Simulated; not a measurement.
Molecular dynamics of Hg2H11I6N2O2, charge -1

Input:

```yaml
accuracy: low
crystal:
  lattice:
    - [5.709881, -4.914607, 0.0]
    - [5.709881, 4.914607, 0.0]
    - [-0.302758, 0.0, 9.222757]
  atoms:
    - { symbol: Hg, position: [0.60493765, 0.55652862, 0.91234556] }
    - { symbol: Hg, position: [0.54318052, 0.61021394, 0.39410943] }
    - { symbol: H, position: [0.07276208, 0.8205964, 0.88330138] }
    - { symbol: H, position: [-0.0893914, 0.77228602, 0.77342537] }
    - { symbol: H, position: [0.09778225, 0.74771057, 0.67819524] }
    - { symbol: H, position: [0.08586141, 0.6170345, 0.8336102] }
    - { symbol: H, position: [1.01869413, 0.12922928, 0.6539017] }
    - { symbol: H, position: [0.15949865, 0.01391675, 0.53737739] }
    - { symbol: H, position: [0.79029293, 0.02985329, 0.2012297] }
    - { symbol: H, position: [0.62337736, 0.07450499, 0.30423272] }
    - { symbol: H, position: [0.78744075, 0.17586952, 0.33168907] }
    - { symbol: H, position: [0.2250784, 0.81588994, 0.0790266] }
    - { symbol: H, position: [0.06965047, 0.00528051, 0.07514428] }
    - { symbol: I, position: [0.93063101, 0.36616587, 0.90471801] }
    - { symbol: I, position: [0.55234296, 0.91732349, 0.84127948] }
    - { symbol: I, position: [0.48321135, 0.37485151, 0.62392534] }
    - { symbol: I, position: [0.37688606, 0.95411179, 0.37507709] }
    - { symbol: I, position: [0.87977019, 0.57598613, 0.30969322] }
    - { symbol: I, position: [0.40924149, 0.43052836, 0.12965479] }
    - { symbol: "N", position: [0.05062838, 0.73935725, 0.78124885] }
    - { symbol: "N", position: [0.71247995, 0.12512261, 0.25141408] }
    - { symbol: O, position: [1.03375834, 0.045668, 0.57508718] }
    - { symbol: O, position: [0.09739637, 0.8782536, 0.05031765] }
total_charge: -1
basis:
  ecutwfc: 500.0
kpoints:
  mp_grid: { grid: [1, 1, 1] }
hamiltonian:
  xc: r2scan
scf:
  occupations: { method: fermi_dirac, width: 0.05 }
  lower_state_search: "off"
md:
  timestep: 0.5
  n_steps: 140
  ensemble: nvt_langevin
  temperature: 1950.0
  initial_velocities: maxwell_boltzmann
  seed: 455536
  friction: 0.005
```

Run as:

```bash
$ dft run input.yaml --threads 2 --pin off --max-ram 5120MiB --backend cpu --events-out ev --progress --plain --runs-dir out
```

It goes on from the last frame of an earlier run, with new velocities.

Output, in part (step lines):

```
md step     0: t =     0.00 fs  T =  1865.2 K  F+E_penalty+E_count = -74907.59353407 eV  E_kin = 5.545254 eV  (10 SCF iters)
md step     1: t =     0.50 fs  T =  1760.2 K  F+E_penalty+E_count = -74907.43601532 eV  E_kin = 5.232984 eV  (8 SCF iters)
md step     2: t =     1.00 fs  T =  1602.1 K  F+E_penalty+E_count = -74907.09840987 eV  E_kin = 4.762895 eV  (8 SCF iters)
md step     3: t =     1.50 fs  T =  1474.0 K  F+E_penalty+E_count = -74906.70300396 eV  E_kin = 4.382137 eV  (8 SCF iters)
md step     4: t =     2.00 fs  T =  1372.7 K  F+E_penalty+E_count = -74906.41497337 eV  E_kin = 4.080934 eV  (8 SCF iters)
md step     5: t =     2.50 fs  T =  1351.4 K  F+E_penalty+E_count = -74906.33668699 eV  E_kin = 4.017792 eV  (6 SCF iters)
md step     6: t =     3.00 fs  T =  1394.1 K  F+E_penalty+E_count = -74906.45572507 eV  E_kin = 4.144722 eV  (6 SCF iters)
md step     7: t =     3.50 fs  T =  1526.3 K  F+E_penalty+E_count = -74906.68092219 eV  E_kin = 4.537706 eV  (6 SCF iters)
[... lines left out ...]
md step   140: t =    70.00 fs  T =  1810.1 K  F+E_penalty+E_count = -74905.84959704 eV  E_kin = 5.381340 eV  (8 SCF iters)
```

The steps, from the saved trajectory:

```
time (fs)  T (K)  potential energy less start (eV)
        0   1865                             0.000
        2   1373                             1.179
        4   1636                             0.694
        6   1692                             0.631
        8   1550                             0.688
       10   1674                             0.405
       12   1529                             0.773
       14   1726                             0.444
       16   1685                             0.326
       18   1765                             0.242
       20   1818                             0.073
       22   1801                             0.366
       24   1716                             0.610
       26   1815                             0.354
       28   1756                             0.512
       30   2096                            -0.179
       32   1879                             0.803
       34   1993                             0.488
       36   2030                             0.488
       38   1932                             1.026
       40   2041                             0.505
       42   1926                             1.071
       44   2030                             0.760
       46   1943                             1.234
       48   1873                             1.258
       50   1854                             1.133
       52   2061                             0.682
       54   1939                             1.179
       56   2135                             0.643
       58   1842                             1.279
       60   1817                             1.193
       62   2165                             0.378
       64   1900                             1.296
       66   2013                             0.803
       68   1798                             1.485
       70   1810                             1.744
```

All steps were run. A run of 0.07 ps of so small a system gives no equilibrium averages. Limits of this set-up: coarse k mesh, no spin, though dangling bonds at a vacancy may carry it, a small cell, in which the defect meets its images, low accuracy level, charged cell in a uniform background, uncorrected.

Mean squared displacements from the first frame to the last, about the centre of mass: Hg 0.07 Å², H 3.99 Å², I 0.13 Å², N 2.51 Å², O 0.44 Å².

Last frame:

```xyz
23
Lattice="5.7099 -4.9146 0.0000 5.7099 4.9146 0.0000 -0.3028 0.0000 9.2228" Properties=species:S:1:pos:R:3
Hg 6.670 -0.211 8.568
Hg 6.350 0.326 3.511
H 5.253 2.722 6.929
H 5.112 2.300 5.431
H 3.789 2.540 6.466
H 5.255 4.087 5.646
H 5.816 -3.713 6.051
H 0.130 1.094 4.605
H 5.474 -3.834 1.984
H 5.502 -5.108 2.850
H 6.800 -4.280 2.532
H 6.337 2.862 0.502
H -0.722 -2.381 0.422
I 7.293 -2.914 8.037
I 7.793 1.970 7.954
I 4.561 -0.294 5.781
I 7.697 3.108 3.409
I 8.397 -1.820 2.677
I 4.689 0.278 1.321
N 4.871 2.963 6.109
N 5.864 -4.229 2.871
O 6.072 -4.359 5.371
O 5.605 3.211 -0.043
```

Run time: 45 min on 2 threads of Arm Neoverse N1, on a shared host, peak memory 1.2 GiB.
